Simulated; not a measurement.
**O: stress in a strained cell**

Aim: deform O (equal xx and yy strain of -2 %) and compute stress, forces and field gradients with LAPW, PAW and all-electron datasets made for the crystal.

Computed with an electronic-structure code (DFT PBEsol, scalar-relativistic, unless a step's input says otherwise).

## 1. Starting point

The structure is hexagonal, space group P6_3/mmc (No. 194). The conventional cell has a = 2.561 Å, b = 2.561 Å, c = 6.575 Å, α = 90.00°, β = 90.00°, γ = 120.00°. Around O (site symmetry 3m) lie 1 O at 1.17 Å.

Structure file:

```xyz
4
Lattice="2.5610 0.0000 0.0000 -1.2805 2.2179 0.0000 0.0000 0.0000 6.5750" Properties=species:S:1:pos:R:3 pbc="T T T"
O     0.0000    1.4786    1.0586
O     1.2805    0.7393    4.3461
O     0.0000    1.4786    2.2289
O     1.2805    0.7393    5.5164
```

Atoms are numbered in the order of the input: O1, O2, O3, O4.

## 2. After the deformation

Space group P6_3/mmc before, P6_3/mmc after.

## 3. All-electron LAPW

File input.yaml:

```yaml
crystal:
  lattice:
    - [2.5097795506, 0.0, 0.0]
    - [-1.2548897753, 2.1735328487, 0.0]
    - [0.0, 0.0, 6.575]
  atoms:
    - { symbol: O, position: [0.3333333333, 0.6666666667, 0.161] }
    - { symbol: O, position: [0.6666666667, 0.3333333333, 0.661] }
    - { symbol: O, position: [0.3333333333, 0.6666666667, 0.339] }
    - { symbol: O, position: [0.6666666667, 0.3333333333, 0.839] }
kpoints:
  mp_grid: { grid: [13, 13, 5] }
  band_path:
    path:
      - [0.0, 0.0, 0.0]
      - [0.5, 0.0, 0.0]
      - [0.3333333333, 0.3333333333, 0.0]
      - [0.0, 0.0, 0.0]
      - [0.0, 0.0, 0.5]
      - [0.5, 0.0, 0.5]
      - [0.3333333333, 0.3333333333, 0.5]
      - [0.0, 0.0, 0.5]
      - [0.5, 0.0, 0.5]
    npoints: 5
scf:
  occupations: { method: fermi_dirac, width: 0.03 }
hamiltonian:
  xc: pbesol
  pseudopotentials: { kind: all_electron, lapw: { basis_error: 0.001 } }
output:
  forces: true
  stress: true
  eigenvalues: true
```

The run is started by

```console
dft run input.yaml --threads 1 --pin off --max-ram 4096MiB --backend cpu --events-out ev --progress --plain --runs-dir out
```

The program printed, cut to the lines that bear on the results:

```text
LAPW: plane waves up to 15.744 Å⁻¹, error target 1.0e-3 eV per atom; small_component_spin mean_spin; O in spheres of 0.585 Å, 8 of its electrons in bands, Dirac shells []
[...]
Pseudopotentials: kind: all_electron
Pseudopotential: O, LAPW, valence charge 8, Koelling and Harmon's equation, gaussian nucleus
Functional definition: PBEsol
[...]
Crystal: 4 atoms, lattice volume = 35.867 Å³
Basis set: ecut = 944.45137921565 eV, 2349 PW (Γ), exchange–correlation at level 2
Bands: 20, of which v1, the nominal top of the filled ones, is band 16 counted from 1 (15 counted from 0)
Symmetry: 24 space group operations
Space group: P63/mmc (ITA 194), of the structure as read, at distance tolerance 3.3e-5 Å
k-points: 63 of 845
[...]
SCF iter   1: F=—  HF=-8157.026877 eV  |F-HF|=—  |Δ(HF+E_count)|=         —  Δρ=7.02e-2  dr2=1.00e0  ethr=3.15e-3  ⟨swp⟩=2.2  Hψ=7867  notcnv=0
[...]
the basis was enlarged: its passes take 3.6 MiB over the memory plan, 1 of 1 planned eigensolver slots
[...]
SCF iter   7: F=-8156.518412 eV  HF=-8156.518412 eV  |F-HF|=7.37e-9  |Δ(HF+E_count)|=   2.73e-9  Δρ=3.46e-6  dr2=1.79e-9  ethr=8.46e-10  ⟨swp⟩=3.1  Hψ=3442  notcnv=0
[...]
NSCF: frozen V_eff on 41 k-points
SCF converged after 7 iterations
Free energy (F): -8156.518412 eV
[...]
E sigma→0 (E₀):  -8156.514313 eV
Entropy (-TS):   -0.008197 eV (-2.049 meV/atom)
Fermi energy:    5.385382 eV
[...]
--- Forces (eV/Å), atoms counted from 1 ---
  atom   1  O      0.00000000     0.00000000    -2.68965582
  atom   2  O     -0.00000000    -0.00000000    -2.68965582
  atom   3  O      0.00000000     0.00000000     2.68965582
  atom   4  O      0.00000000    -0.00000000     2.68965582
[...]
--- Stress (GPa, compression-positive) ---
       -2.763975       0.000000       0.000000
        0.000000      -2.763975       0.000000
        0.000000       0.000000      46.293561
  P = ⅓ Tr σ = 13.5885 GPa (135.885 kbar)
--- Band table (eV; the first three rows and the last of 63) ---
  k-point 0: bands = ["-502.2365", "-502.2365", "-502.2330", "-502.2330", "-23.6091", "-23.4570", "-10.8936", "-8.8959", "-5.0603", "-1.9267", "-0.7386", "-0.7386", "-0.6226", "-0.6226", "6.5520", "6.5520", "6.8224", "6.8224", "13.8112", "15.6667"]
[...]
```

Run time: 21 s. Hardware: 1 thread of AMD EPYC 9R45 (Zen 5), shared host; peak memory 0.68 GiB.

This run gives: pressure 13.59 GPa; no gap; largest force 2.690 eV/Å.

## 4. Frozen-core PAW

File input.yaml:

```yaml
crystal:
  lattice:
    - [2.5097795506, 0.0, 0.0]
    - [-1.2548897753, 2.1735328487, 0.0]
    - [0.0, 0.0, 6.575]
  atoms:
    - { symbol: O, position: [0.3333333333, 0.6666666667, 0.161] }
    - { symbol: O, position: [0.6666666667, 0.3333333333, 0.661] }
    - { symbol: O, position: [0.3333333333, 0.6666666667, 0.339] }
    - { symbol: O, position: [0.6666666667, 0.3333333333, 0.839] }
kpoints:
  mp_grid: { grid: [13, 13, 5] }
scf:
  occupations: { method: fermi_dirac, width: 0.03 }
hamiltonian:
  xc: pbesol
  pseudopotentials: { kind: paw }
output:
  forces: true
  stress: true
  eigenvalues: true
  efg: { contact_densities: true }
```

The run is started by

```console
dft run input.yaml --threads 1 --pin off --max-ram 4096MiB --backend cpu --events-out ev --progress --plain --runs-dir out
```

The program printed:

```text
Engine: dft
Pseudopotentials: kind: paw
Pseudopotential: O, paw, valence charge 6, recommended cutoff 420 eV (normal)
[... 1 set-up line as earlier in the session ...]
  exchange = pbesol_x
  correlation = pbesol_c
Crystal: 4 atoms, lattice volume = 35.867 Å³
Basis set: ecut = 420 eV, 711 PW (Γ), exchange–correlation on 36×36×90 points (8 copies of the dense FFT grid, shifted against one another)
Bands: 16, of which v1, the nominal top of the filled ones, is band 12 counted from 1 (11 counted from 0)
[... 2 set-up lines as earlier in the session ...]
k-points: 63 of 845
Non-local potential: O, projectors of the file, l = 0: 2, l = 1: 2, l = 2: 1
PAW form: soft (Blöchl's): semilocal exchange-correlation on the pseudo side does not see the compensation charge
PAW frozen core: O, regenerated for the run's functional, and the local potential with it (the file was generated under x = pbe(κ = 0.804, μ = 0.2195149727645171), c = pbe(β = 0.06672455060314922))
PAW one-centre angular grid: O, 110 points (default); XC on 64 Gauss nodes
Initial density: superposition of atomic densities (neutral atoms: chi_scale 0, normalization atom), corrected by the library's trained network
Initial wavefunctions: pseudopotential atomic-orbital guess
Functional: x = pbesol(κ = 0.804, μ = 0.12345679012345678), c = pbesol(β = 0.046)
SCF iter   1: F=—  HF=-2232.747033 eV  |F-HF|=—  |Δ(HF+E_count)|=         —  Δρ=1.83e-2  dr2=7.31e-2  ethr=1.77e-3  ⟨swp⟩=5.2  Hψ=4734  notcnv=0
preconditioner: auto → none  [metal: Δε(μ)=0.007 eV  Ē_g=17.058 eV  σ=0.030 eV  W_gap=0.06  n_scr=4 (ndim 8)  ℏωp=30.4 eV  f_vac=0.001  D(μ)=2.92/eV (n_scr^D=38)  sad-step TF]
SCF iter   2: F=—  HF=-2232.727936 eV  |F-HF|=—  |Δ(HF+E_count)|=   1.91e-2  Δρ=7.75e-3  dr2=1.65e-2  ethr=3.05e-4  ⟨swp⟩=2.9  Hψ=2315  notcnv=0  defer=12
SCF iter   3: F=—  HF=-2232.724099 eV  |F-HF|=—  |Δ(HF+E_count)|=   3.84e-3  Δρ=1.22e-3  dr2=3.02e-4  ethr=6.86e-5  ⟨swp⟩=2.0  Hψ=1867  notcnv=0  defer=12
SCF iter   4: F=—  HF=-2232.724215 eV  |F-HF|=—  |Δ(HF+E_count)|=   1.16e-4  Δρ=3.29e-4  dr2=2.75e-5  ethr=1.26e-6  ⟨swp⟩=2.0  Hψ=1746  notcnv=0  defer=12
SCF iter   5: F=—  HF=-2232.724213 eV  |F-HF|=—  |Δ(HF+E_count)|=   2.09e-6  Δρ=5.14e-5  dr2=2.88e-7  ethr=1.15e-7  ⟨swp⟩=2.0  Hψ=1516  notcnv=0  defer=12
SCF iter   6: F=-2232.724213 eV  HF=-2232.724213 eV  |F-HF|=1.45e-8  |Δ(HF+E_count)|=   7.59e-8  Δρ=1.27e-5  dr2=2.23e-8  ethr=4.17e-10  ⟨swp⟩=5.4  Hψ=4300  notcnv=0
SCF 1 converged in 6 iterations: F = -2232.724213 eV  dr2 = 2.23e-8
SCF converged after 6 iterations
Free energy (F): -2232.724213 eV
Harris-Foulkes:  -2232.724213 eV  (|F-HF|=1.45e-8)
Internal energy: -2232.716009 eV  (E = F + TS)
E sigma→0 (E₀):  -2232.720111 eV
Entropy (-TS):   -0.008204 eV (-2.051 meV/atom)
Fermi energy:    5.288064 eV
--- Per-component energies (eV) ---
  E_band       = -143.697052
  E_kinetic    = 688.366478
  E_local      = -1438.745092  (includes V_loc(G=0)·N_el)
  E_nonlocal   = 195.770422
  E_hartree    = 457.338499
  E_xc         = -284.568955
  E_vxc        = -364.707841  (∫ρ·V_xc dr)
  E_paw        = -606.080649  (= ΣΔE_a)
  E_vpaw       = -139.070783  (= ΣTr[D̂ρ^β])
  E_aug_tail   = 0.009198  (compensation charges beyond the density's cutoff)
  E_ewald      = -1244.947061
  E_core_change = 0.141152  (= ΣΔE_core)
  E_smearing   = -0.008204  (= −TS)
  E_closure    = -0.000000  (closes the sum)
  Σ components = -2232.724213   (vs F -2232.724213, Δ=0.00e0)
--- Forces (eV/Å), atoms counted from 1 ---
  atom   1  O      0.00000000    -0.00000000    -2.51988594
  atom   2  O      0.00000000     0.00000000    -2.51988594
  atom   3  O      0.00000000    -0.00000000     2.51988594
  atom   4  O      0.00000000     0.00000000     2.51988594
  max |Σ_I F_I| component: 2.89e-18 eV/Å
--- Stress (GPa, compression-positive) ---
       -2.764775       0.000000       0.000000
        0.000000      -2.764775       0.000000
        0.000000       0.000000      44.662065
  P = ⅓ Tr σ = 13.0442 GPa (130.442 kbar)
--- PAW observables at the nuclei: V_zz in 10²¹ V/m², potentials from the cell's mean, atoms counted from 1 ---
  atom   1  O  V_zz =   +11.012815   η = 0.0000   by run symmetry: allowed
            electrostatic potential = -615.703758 V   contact ρ = 2150.603756 e/Å³
  atom   2  O  V_zz =   +11.012815   η = 0.0000   by run symmetry: allowed
            electrostatic potential = -615.703758 V   contact ρ = 2150.603756 e/Å³
  atom   3  O  V_zz =   +11.012815   η = 0.0000   by run symmetry: allowed
            electrostatic potential = -615.703758 V   contact ρ = 2150.603756 e/Å³
  atom   4  O  V_zz =   +11.012815   η = 0.0000   by run symmetry: allowed
            electrostatic potential = -615.703758 V   contact ρ = 2150.603756 e/Å³
--- Band table (eV; the first three rows and the last of 63) ---
  k-point 0: bands = ["-23.7061", "-23.5551", "-10.9751", "-8.9758", "-5.1211", "-1.9739", "-0.8368", "-0.8368", "-0.7210", "-0.7210", "6.4543", "6.4543", "6.7226", "6.7226", "13.6733", "15.5772"]
  k-point 1: bands = ["-23.6921", "-23.5700", "-10.8375", "-9.2663", "-4.7351", "-2.2394", "-0.8259", "-0.8259", "-0.7320", "-0.7320", "6.4806", "6.4806", "6.6974", "6.6974", "13.9590", "15.6823"]
  k-point 2: bands = ["-23.6549", "-23.6082", "-10.4450", "-9.8679", "-3.8736", "-2.9449", "-0.7963", "-0.7963", "-0.7600", "-0.7600", "6.5484", "6.5484", "6.6320", "6.6320", "14.6445", "15.3034"]
  k-point 62: bands = ["-22.5991", "-22.5950", "-8.4211", "-8.3570", "-4.0870", "-3.9804", "-3.4464", "-3.3847", "-2.3230", "-2.2688", "3.8757", "4.1171", "4.4870", "4.6155", "16.4117", "16.5053"]
```

Wall time 0.71 s (1 thread of AMD EPYC 9R45 (Zen 5), shared host); peak memory 0.37 GiB.

Read from it: pressure 13.04 GPa; no gap; largest force 2.520 eV/Å; Vzz O1 11.01 (η = 0.00) (10²¹ V/m²).

## 5. All-electron PAW on datasets made for the crystal

Edit input.yaml of step 4 so:

```diff
@@ -16,3 +16,3 @@
   xc: pbesol
-  pseudopotentials: { kind: paw }
+  pseudopotentials: { kind: all_electron, datasets: crystal }
 output:
```

The run is started by

```console
dft run input.yaml --threads 1 --pin off --max-ram 4096MiB --backend cpu --events-out ev --progress --plain --runs-dir out
```

The program printed:

```text
hamiltonian.pseudopotentials.datasets: crystal makes datasets for this crystal and solves the spheres of its atoms anew in each pass: cutoff 1040.0 eV, the density's 4160.0 eV; for an error of 0.50 meV an atom under PBE, 2.0 meV for the cell; an energy difference from a run of another recipe may be off by several times the error for the cell, under r2SCAN by more, where some 0.1 meV an atom stays at smaller errors; O in spheres of 0.582 Å, 6 of its electrons in bands
[... 2 set-up lines as earlier in the session ...]
Pseudopotential: O, paw, valence charge 6, recommended cutoff 1040 eV (normal), Koelling and Harmon's equation, gaussian nucleus
[... 3 set-up lines as earlier in the session ...]
Crystal: 4 atoms, lattice volume = 35.867 Å³
Basis set: ecut = 1040 eV, 2783 PW (Γ), exchange–correlation on 54×54×144 points (8 copies of the dense FFT grid, shifted against one another)
Bands: 16, of which v1, the nominal top of the filled ones, is band 12 counted from 1 (11 counted from 0)
[... 2 set-up lines as earlier in the session ...]
k-points: 63 of 845
Non-local potential: O, projectors of the file, l = 0: 1, l = 1: 1
[... 1 set-up line as earlier in the session ...]
PAW one-centre angular grid: O, 110 points (default); XC on its mesh's 1765 points in the sphere
Initial density: superposition of atomic densities (neutral atoms: chi_scale 0, normalization atom)
[... 2 set-up lines as earlier in the session ...]
iter 1 solved again at ethr=5.77e-3 eV; its pass at ethr=1.00e-1 eV (dr2=1.38e0 eV) is discarded
SCF iter   1: F=—  HF=-8156.966237 eV  |F-HF|=—  |Δ(HF+E_count)|=         —  Δρ=9.11e-2  dr2=1.19e0  ethr=5.77e-3  ⟨swp⟩=3.1  Hψ=5584  notcnv=0
preconditioner: auto → none  [metal: Δε(μ)=0.007 eV  Ē_g=17.053 eV  σ=0.030 eV  W_gap=0.06  n_scr=4 (ndim 8)  ℏωp=30.4 eV  f_vac=0.000  D(μ)=2.90/eV (n_scr^D=38)  sad-step TF]
SCF iter   2: F=—  HF=-8156.639548 eV  |F-HF|=—  |Δ(HF+E_count)|=   3.27e-1  Δρ=4.49e-2  dr2=3.54e-1  ethr=4.98e-3  ⟨swp⟩=2.0  Hψ=2019  notcnv=0
iter 3 solved again at ethr=2.65e-5 eV; its pass at ethr=1.47e-3 eV (dr2=6.35e-3 eV) is discarded
SCF iter   3: F=—  HF=-8156.520323 eV  |F-HF|=—  |Δ(HF+E_count)|=   1.19e-1  Δρ=6.61e-3  dr2=7.10e-3  ethr=2.65e-5  ⟨swp⟩=2.7  Hψ=5406  notcnv=0  defer=3
SCF iter   4: F=—  HF=-8156.519907 eV  |F-HF|=—  |Δ(HF+E_count)|=   4.15e-4  Δρ=2.76e-3  dr2=2.03e-3  ethr=2.65e-5  ⟨swp⟩=3.7  Hψ=2877  notcnv=0  defer=6
SCF iter   5: F=—  HF=-8156.520314 eV  |F-HF|=—  |Δ(HF+E_count)|=   4.06e-4  Δρ=5.38e-4  dr2=3.14e-5  ethr=8.47e-6  ⟨swp⟩=3.1  Hψ=2814  notcnv=0  defer=2
SCF iter   6: F=—  HF=-8156.520273 eV  |F-HF|=—  |Δ(HF+E_count)|=   4.05e-5  Δρ=6.77e-5  dr2=5.52e-7  ethr=1.31e-7  ⟨swp⟩=3.1  Hψ=2430  notcnv=0  defer=1
SCF iter   7: F=-8156.520275 eV  HF=-8156.520275 eV  |F-HF|=4.69e-8  |Δ(HF+E_count)|=   1.80e-6  Δρ=1.40e-5  dr2=2.21e-8  ethr=2.30e-9  ⟨swp⟩=3.0  Hψ=2292  notcnv=0  defer=1
SCF 1 converged in 7 iterations: F = -8156.520274 eV  dr2 = 2.21e-8
  Residual-converged pass: ⟨swp⟩=3.8  Hψ=2418  notcnv=0  max |occ|·‖R‖ = 6.4e-6 eV (tolerance 6.7e-6 eV)  dr2=2.26e-8  dr2_onsite=2.96e-8  max |Δocc| = 1.4e-9
SCF converged after 7 iterations
Free energy (F): -8156.520274 eV
Harris-Foulkes:  -8156.520274 eV  (|F-HF|=4.69e-8)
Internal energy: -8156.512078 eV  (E = F + TS)
E sigma→0 (E₀):  -8156.516176 eV
Entropy (-TS):   -0.008197 eV (-2.049 meV/atom)
Past the cutoff: the bands carry plane waves up to 1.75 times it, of which those up to 1.5 times it add -0.000111 eV an atom, each by itself; the spheres take 0.000173 eV an atom off the energy for waves past 1.75 times it
By the cutoff:   a pressure is off by up to 0.008 GPa (1.2 times the spheres' own share and the shells' term, over an atom's volume, and 0.004 GPa: a bound that held against runs at twice the plane waves)
Past the cutoffs: a stress includes 0.0023 GPa for waves and charges beyond them, in addition to the slope of what the spheres take
In the spheres:  the bands' charges fall short by 1.8e-7 e at most (sound up to 1e-3)
Fermi energy:    5.385253 eV
--- Per-component energies (eV) ---
  The terms above E_closure are by the made datasets' own strengths, without shells solved beside the bands.
--- Forces (eV/Å), atoms counted from 1 ---
  atom   1  O     -0.00000000    -0.00000000    -2.69044030
  atom   2  O     -0.00000000     0.00000000    -2.69044030
  atom   3  O      0.00000000    -0.00000000     2.69044030
  atom   4  O      0.00000000     0.00000000     2.69044030
  max |Σ_I F_I| component: 8.88e-16 eV/Å
--- Stress (GPa, compression-positive) ---
       -2.754531       0.000000       0.000000
        0.000000      -2.754531       0.000000
        0.000000       0.000000      46.297303
  P = ⅓ Tr σ = 13.5961 GPa (135.961 kbar)
--- PAW observables at the nuclei: V_zz in 10²¹ V/m², potentials from the cell's mean, atoms counted from 1 ---
  atom   1  O  V_zz =   +10.426361   η = 0.0000   by run symmetry: allowed
            electrostatic potential = -614.926881 V   contact ρ = 2151.111262 e/Å³
  atom   2  O  V_zz =   +10.426361   η = 0.0000   by run symmetry: allowed
            electrostatic potential = -614.926881 V   contact ρ = 2151.111262 e/Å³
  atom   3  O  V_zz =   +10.426361   η = 0.0000   by run symmetry: allowed
            electrostatic potential = -614.926881 V   contact ρ = 2151.111262 e/Å³
  atom   4  O  V_zz =   +10.426361   η = 0.0000   by run symmetry: allowed
            electrostatic potential = -614.926881 V   contact ρ = 2151.111262 e/Å³
--- Band table (eV; the first three rows and the last of 63) ---
  k-point 0: bands = ["-23.6091", "-23.4571", "-10.8936", "-8.8959", "-5.0603", "-1.9267", "-0.7387", "-0.7387", "-0.6228", "-0.6228", "6.5518", "6.5518", "6.8222", "6.8222", "13.8112"]
  k-point 1: bands = ["-23.5950", "-23.4720", "-10.7560", "-9.1866", "-4.6760", "-2.1910", "-0.7279", "-0.7279", "-0.6341", "-0.6341", "6.5777", "6.5777", "6.7964", "6.7964", "14.0961"]
  k-point 2: bands = ["-23.5577", "-23.5107", "-10.3640", "-9.7876", "-3.8173", "-2.8932", "-0.6994", "-0.6994", "-0.6636", "-0.6636", "6.6453", "6.6453", "6.7289", "6.7289", "14.7723"]
  k-point 62: bands = ["-22.5003", "-22.4961", "-8.3383", "-8.2743", "-3.9969", "-3.8898", "-3.3550", "-3.2936", "-2.2714", "-2.2184", "3.9693", "4.2123", "4.5823", "4.7122", "16.6023"]
```

It took 5.3 s on 1 thread of AMD EPYC 9R45 (Zen 5), shared host; peak memory 0.71 GiB.

In short: pressure 13.60 GPa; no gap; largest force 2.690 eV/Å; Vzz O1 10.43 (η = 0.00) (10²¹ V/m²).

## 6. Side by side

Stress (GPa, compression positive):

| method | xx | yy | zz | yz | xz | xy |
| --- | --- | --- | --- | --- | --- | --- |
| LAPW | -2.76 | -2.76 | 46.29 | 0.00 | 0.00 | 0.00 |
| PAW | -2.76 | -2.76 | 44.66 | 0.00 | 0.00 | 0.00 |
| crystal datasets | -2.75 | -2.75 | 46.30 | 0.00 | 0.00 | 0.00 |

Forces (eV/Å):

| atom | LAPW x | LAPW y | LAPW z | PAW x | PAW y | PAW z | crystal datasets x | crystal datasets y | crystal datasets z |
| --- | --- | --- | --- | --- | --- | --- | --- | --- | --- |
| O1 | 0.000 | 0.000 | -2.690 | 0.000 | 0.000 | -2.520 | 0.000 | 0.000 | -2.690 |
| O2 | 0.000 | 0.000 | -2.690 | 0.000 | 0.000 | -2.520 | 0.000 | 0.000 | -2.690 |
| O3 | 0.000 | 0.000 | 2.690 | 0.000 | 0.000 | 2.520 | 0.000 | 0.000 | 2.690 |
| O4 | 0.000 | 0.000 | 2.690 | 0.000 | 0.000 | 2.520 | 0.000 | 0.000 | 2.690 |

| method | pressure (GPa) | largest force (eV/Å) | Vzz O1 (10²¹ V/m²) | SCF cycles, by the record's count |
| --- | --- | --- | --- | --- |
| LAPW | 13.59 | 2.690 | – | 7 |
| PAW | 13.04 | 2.520 | 11.01 | 6 |
| crystal datasets | 13.60 | 2.690 | 10.43 | 7 |

## 7. Outcome

```
                                 quantity                                              value
                                 pressure  LAPW 13.59, PAW 13.04, crystal datasets 13.60 GPa
largest shear or deviatoric stress (LAPW)                                          32.71 GPa
```

The largest part of the stress beyond the pressure is 32.71 GPa in size, in the zz component; the atoms are carried along and not relaxed. No run of the undeformed cell stands beside it, so pressure and stress hold what the given cell had before the change, as far as its symmetry allows. PAW: stress within 1.64 GPa of LAPW, forces within 170 meV/Å. Crystal datasets: stress within 0.01 GPa of LAPW, forces within 1 meV/Å. Solid oxygen carries moments on its molecules; these runs leave spin out.
